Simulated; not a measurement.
# TiO2: response to strain, part 2 of 2

Aim: deform TiO2 (equal xx and yy strain of +2 %) and compute stress, forces and field gradients with LAPW, PAW and all-electron datasets made for the crystal.

DFT PBE; a database cell (COD). «Crystal datasets» are all-electron PAW datasets made for this crystal. The steps go on from the part before.

### 5 All-electron PAW on datasets made for the crystal

input.yaml reads:

```yaml
crystal:
  lattice:
    - [4.68588, 0.0, 0.0]
    - [0.0, 4.68588, 0.0]
    - [0.0, 0.0, 2.959]
  atoms:
    - { symbol: Ti, position: [0.0, 0.0, 0.0] }
    - { symbol: Ti, position: [0.5, 0.5, 0.5] }
    - { symbol: O, position: [0.306, 0.306, 0.0] }
    - { symbol: O, position: [0.194, 0.806, 0.5] }
    - { symbol: O, position: [0.694, 0.694, 0.0] }
    - { symbol: O, position: [0.806, 0.194, 0.5] }
kpoints:
  mp_grid: { grid: [7, 7, 10] }
scf:
  occupations: { method: fermi_dirac, width: 0.05 }
hamiltonian:
  xc: pbe
  pseudopotentials: { kind: all_electron, datasets: crystal }
output:
  forces: true
  stress: true
  eigenvalues: true
  efg: { contact_densities: true }
```

Launch:

```bash
$ dft run input.yaml --threads 2 --pin off --max-ram 6144MiB --backend cpu --events-out ev --progress --plain --runs-dir out
```

Output:

```text
hamiltonian.pseudopotentials.datasets: crystal makes datasets for this crystal and solves the spheres of its atoms anew in each pass: cutoff 460.0 eV, the density's 1840.0 eV; for an error of 0.50 meV an atom under PBE, 3.0 meV for the cell; an energy difference from a run of another recipe may be off by several times the error for the cell, under r2SCAN by more, where some 0.1 meV an atom stays at smaller errors; O in spheres of 0.910 Å, 6 of its electrons in bands; Ti in spheres of 1.042 Å, 12 of its electrons in bands
Engine: dft
Pseudopotentials: kind: all_electron
Pseudopotential: Ti, paw, valence charge 12, recommended cutoff 460 eV (normal), Koelling and Harmon's equation, gaussian nucleus
Pseudopotential: O, paw, valence charge 6, recommended cutoff 460 eV (normal), Koelling and Harmon's equation, gaussian nucleus
Functional definition: PBE
  parameter kappa = 0.804
  parameter beta = 0.06672455060314922
  exchange = pbe_x(kappa = kappa, mu = beta*pi^2/3)
  correlation = pbe_c(beta = beta)
Crystal: 6 atoms, lattice volume = 64.972 Å³
Basis set: ecut = 460 eV, 1439 PW (Γ), exchange–correlation on 72×72×48 points (8 copies of the dense FFT grid, shifted against one another)
Bands: 30, of which v1, the nominal top of the filled ones, is band 24 counted from 1 (23 counted from 0)
Symmetry: 16 space group operations
Space group: P42/mnm (ITA 136), of the structure as read, at distance tolerance 4.0e-5 Å
k-points: 60 of 490
Non-local potential: Ti, projectors of the file, l = 0: 2, l = 1: 2, l = 2: 2
Non-local potential: O, projectors of the file, l = 0: 1, l = 1: 2
PAW form: soft (Blöchl's): semilocal exchange-correlation on the pseudo side does not see the compensation charge
PAW one-centre angular grid: Ti, 590 points (default); XC on its mesh's 1859 points in the sphere
PAW one-centre angular grid: O, 110 points (default); XC on its mesh's 1913 points in the sphere
Initial density: superposition of atomic densities (neutral atoms: chi_scale 0, normalization atom)
Initial wavefunctions: pseudopotential atomic-orbital guess
Functional: x = pbe(κ = 0.804, μ = 0.2195149727645171), c = pbe(β = 0.06672455060314922)
iter 1 solved again at ethr=8.61e-2 eV; its pass at ethr=1.00e-1 eV (dr2=4.13e1 eV) is discarded
SCF iter   1: F=—  HF=-54677.856733 eV  |F-HF|=—  |Δ(HF+E_count)|=         —  Δρ=2.53e-1  dr2=4.12e1  ethr=8.61e-2  ⟨swp⟩=2.0  Hψ=8352  notcnv=0
preconditioner: auto → Resta (q_TF=auto, 2.594 Å⁻¹)  ε∞=3.6  [insulator: Δε(μ)=6.018 eV  Ē_g=18.975 eV  σ=0.050 eV  W_gap=1.00  n_scr=18 (ndim 8)  ℏωp=30.6 eV  f_vac=0.000  D(μ)=0.00/eV (n_scr^D=0)  ε∞_Penn≈3.6]
SCF iter   2: F=—  HF=-54669.421110 eV  |F-HF|=—  |Δ(HF+E_count)|=    8.44e0  Δρ=1.28e-1  dr2=6.93e0  ethr=8.58e-2  ⟨swp⟩=4.0  Hψ=5051  notcnv=0
SCF iter   3: F=—  HF=-54668.511648 eV  |F-HF|=—  |Δ(HF+E_count)|=   9.09e-1  Δρ=4.09e-2  dr2=1.12e0  ethr=1.44e-2  ⟨swp⟩=3.7  Hψ=4395  notcnv=0
SCF iter   4: F=—  HF=-54668.706170 eV  |F-HF|=—  |Δ(HF+E_count)|=   1.95e-1  Δρ=5.72e-2  dr2=2.21e0  ethr=2.33e-3  ⟨swp⟩=4.0  Hψ=5428  notcnv=0  defer=3
SCF iter   5: F=—  HF=-54668.528837 eV  |F-HF|=—  |Δ(HF+E_count)|=   1.77e-1  Δρ=3.83e-2  dr2=1.03e0  ethr=2.33e-3  ⟨swp⟩=2.0  Hψ=3603  notcnv=0
iter 6 solved again at ethr=3.37e-5 eV; its pass at ethr=2.15e-3 eV (dr2=1.62e-2 eV) is discarded
SCF iter   6: F=—  HF=-54668.399190 eV  |F-HF|=—  |Δ(HF+E_count)|=   1.30e-1  Δρ=5.03e-3  dr2=1.63e-2  ethr=3.37e-5  ⟨swp⟩=2.1  Hψ=8063  notcnv=0
SCF iter   7: F=—  HF=-54668.397400 eV  |F-HF|=—  |Δ(HF+E_count)|=   1.79e-3  Δρ=3.47e-3  dr2=9.06e-3  ethr=3.37e-5  ⟨swp⟩=2.0  Hψ=3417  notcnv=0
SCF iter   8: F=—  HF=-54668.396200 eV  |F-HF|=—  |Δ(HF+E_count)|=   1.20e-3  Δρ=5.92e-4  dr2=2.48e-4  ethr=1.89e-5  ⟨swp⟩=3.0  Hψ=3693  notcnv=0
SCF iter   9: F=—  HF=-54668.396170 eV  |F-HF|=—  |Δ(HF+E_count)|=   2.99e-5  Δρ=8.33e-5  dr2=4.13e-6  ethr=5.16e-7  ⟨swp⟩=3.2  Hψ=4181  notcnv=0
SCF iter  10: F=—  HF=-54668.396174 eV  |F-HF|=—  |Δ(HF+E_count)|=   3.72e-6  Δρ=3.65e-5  dr2=7.61e-7  ethr=8.61e-9  ⟨swp⟩=4.0  Hψ=4374  notcnv=0
SCF iter  11: F=-54668.396174 eV  HF=-54668.396174 eV  |F-HF|=1.22e-8  |Δ(HF+E_count)|=   3.82e-8  Δρ=7.18e-6  dr2=1.64e-8  ethr=1.59e-9  ⟨swp⟩=3.2  Hψ=3603  notcnv=0
SCF 1 converged in 11 iterations: F = -54668.396175 eV  dr2 = 1.64e-8
  Residual-converged pass: ⟨swp⟩=4.8  Hψ=5446  notcnv=0  max |occ|·‖R‖ = 6.6e-6 eV (tolerance 6.7e-6 eV)  dr2=1.61e-8  dr2_onsite=1.43e-8  max |Δocc| = 5.5e-12
SCF converged after 11 iterations
Free energy (F): -54668.396175 eV
Harris-Foulkes:  -54668.396175 eV  (|F-HF|=1.22e-8)
Internal energy: -54668.396175 eV  (E = F + TS)
E sigma→0 (E₀):  -54668.396175 eV
Past the cutoff: the bands carry plane waves up to 1.75 times it, of which those up to 1.5 times it add -0.000207 eV an atom, each by itself; the spheres take 0.000123 eV an atom off the energy for waves past 1.75 times it
By the cutoff:   a pressure is off by up to 0.006 GPa (1.2 times the spheres' own share and the shells' term, over an atom's volume, and 0.004 GPa: a bound that held against runs at twice the plane waves)
Past the cutoffs: a stress includes 0.0021 GPa for waves and charges beyond them, in addition to the slope of what the spheres take
In the spheres:  the bands' charges fall short by 1.4e-7 e at most (sound up to 1e-3)
Fermi energy:    9.644686 eV
--- Per-component energies (eV) ---
  The terms above E_closure are by the made datasets' own strengths, without shells solved beside the bands.
--- Forces (eV/Å), atoms counted from 1 ---
  atom   1  Ti     0.00000000     0.00000000     0.00000000
  atom   2  Ti     0.00000000    -0.00000000     0.00000000
  atom   3  O     -0.00688732    -0.00688732     0.00000000
  atom   4  O      0.00688732    -0.00688732     0.00000000
  atom   5  O      0.00688732     0.00688732     0.00000000
  atom   6  O     -0.00688732     0.00688732     0.00000000
  max |Σ_I F_I| component: 1.73e-18 eV/Å
--- Stress (GPa, compression-positive) ---
       -3.384332       0.000000       0.000000
        0.000000      -3.384332       0.000000
        0.000000       0.000000      -1.767640
  P = ⅓ Tr σ = -2.8454 GPa (-28.454 kbar)
--- PAW observables at the nuclei: V_zz in 10²¹ V/m², potentials from the cell's mean, atoms counted from 1 ---
  atom   1  Ti V_zz =    +3.009588   η = 0.7644   by run symmetry: allowed
            electrostatic potential = -2526.042732 V   contact ρ = 56838.898319 e/Å³
  atom   2  Ti V_zz =    +3.009588   η = 0.7644   by run symmetry: allowed
            electrostatic potential = -2526.042732 V   contact ρ = 56838.898319 e/Å³
  atom   3  O  V_zz =    +2.582650   η = 0.6990   by run symmetry: allowed
            electrostatic potential = -624.130372 V   contact ρ = 2158.101841 e/Å³
  atom   4  O  V_zz =    +2.582650   η = 0.6990   by run symmetry: allowed
            electrostatic potential = -624.130372 V   contact ρ = 2158.101841 e/Å³
  atom   5  O  V_zz =    +2.582650   η = 0.6990   by run symmetry: allowed
            electrostatic potential = -624.130372 V   contact ρ = 2158.101841 e/Å³
  atom   6  O  V_zz =    +2.582650   η = 0.6990   by run symmetry: allowed
            electrostatic potential = -624.130372 V   contact ρ = 2158.101841 e/Å³
--- Band table (eV; the first three rows and the last of 60) ---
  k-point 0: bands = ["-48.1637", "-48.1505", "-24.4515", "-24.4515", "-24.3106", "-24.3106", "-24.2610", "-24.2346", "-9.2297", "-8.1372", "-7.4788", "-7.4788", "3.1965", "3.6478", "4.1453", "5.1259", "5.1259", "6.2662", "6.2662", "6.9655", "8.1268", "8.3328", "8.3328", "8.7260", "10.5973", "10.8810", "11.1937"]
  k-point 1: bands = ["-48.1597", "-48.1471", "-24.4410", "-24.4410", "-24.3084", "-24.3084", "-24.3029", "-24.2783", "-9.1286", "-8.0782", "-7.5250", "-7.5250", "3.3423", "3.7590", "4.2586", "4.9896", "4.9896", "6.4880", "6.4880", "6.6519", "7.7048", "8.1410", "8.1410", "8.7004", "10.8454", "10.9805", "11.1131"]
  k-point 2: bands = ["-48.1489", "-48.1382", "-24.4129", "-24.4129", "-24.4112", "-24.3914", "-24.3031", "-24.3031", "-8.8526", "-7.9321", "-7.6457", "-7.6457", "3.7405", "4.0531", "4.5929", "4.8281", "4.8281", "5.9549", "6.8320", "6.8742", "6.8742", "7.6467", "7.6467", "8.5554", "10.9647", "11.1713", "11.3140"]
  k-point 59: bands = ["-48.1176", "-48.1176", "-24.6824", "-24.6812", "-24.3206", "-24.3191", "-24.3096", "-24.3094", "-8.0840", "-8.0340", "-7.7339", "-7.6813", "4.1142", "4.3361", "4.3971", "4.5810", "5.3182", "5.4631", "6.0439", "6.0868", "7.5503", "7.5756", "7.9934", "8.0691", "11.0792", "11.2785", "11.8820"]
```

Run time: 14 s. Hardware: 2 threads of Intel Xeon Platinum 8488C (Sapphire Rapids), shared host; peak memory 0.84 GiB.

Read from it: pressure -2.85 GPa; gap on the k mesh 1.87 eV; largest force 0.010 eV/Å; Vzz Ti1 3.01 (η = 0.76), O3 2.58 (η = 0.70) (10²¹ V/m²).

### 6 Side by side

Stress (GPa, compression positive):

| method | xx | yy | zz | yz | xz | xy |
| --- | --- | --- | --- | --- | --- | --- |
| LAPW | -3.39 | -3.39 | -1.77 | 0.00 | 0.00 | 0.00 |
| PAW | -3.41 | -3.41 | -1.78 | 0.00 | 0.00 | 0.00 |
| crystal datasets | -3.38 | -3.38 | -1.77 | 0.00 | 0.00 | 0.00 |

Forces (eV/Å):

| atom | LAPW x | LAPW y | LAPW z | PAW x | PAW y | PAW z | crystal datasets x | crystal datasets y | crystal datasets z |
| --- | --- | --- | --- | --- | --- | --- | --- | --- | --- |
| Ti1 | 0.000 | 0.000 | 0.000 | 0.000 | 0.000 | 0.000 | 0.000 | 0.000 | 0.000 |
| Ti2 | 0.000 | 0.000 | 0.000 | 0.000 | 0.000 | 0.000 | 0.000 | 0.000 | 0.000 |
| O3 | -0.007 | -0.007 | 0.000 | -0.007 | -0.007 | 0.000 | -0.007 | -0.007 | 0.000 |
| O4 | 0.007 | -0.007 | 0.000 | 0.007 | -0.007 | 0.000 | 0.007 | -0.007 | 0.000 |
| O5 | 0.007 | 0.007 | 0.000 | 0.007 | 0.007 | 0.000 | 0.007 | 0.007 | 0.000 |
| O6 | -0.007 | 0.007 | 0.000 | -0.007 | 0.007 | 0.000 | -0.007 | 0.007 | 0.000 |

```
          method  pressure (GPa)  gap on the k mesh (eV)  largest force (eV/Å)  Vzz Ti1 (10²¹ V/m²)  Vzz O3 (10²¹ V/m²)  SCF cycles, all passes
            LAPW           -2.85                    1.87                 0.009                    –                   –                      13
             PAW           -2.86                    1.88                 0.010                 3.10                2.67                       6
crystal datasets           -2.85                    1.87                 0.010                 3.01                2.58                      11
```

### 7 Outcome

This closing draws on all 2 parts.

| quantity | value |
| --- | --- |
| pressure | LAPW -2.85, PAW -2.86, crystal datasets -2.85 GPa |
| largest shear or deviatoric stress (LAPW) | 1.08 GPa |

**Reading.** The largest part of the stress beyond the pressure is 1.08 GPa in size, in the zz component; the atoms are carried along and not relaxed. No run of the undeformed cell stands beside it, so the pressure holds what the given cell had before the change. PAW: stress within 0.02 GPa of LAPW. Crystal datasets: stress within 0.01 GPa of LAPW.
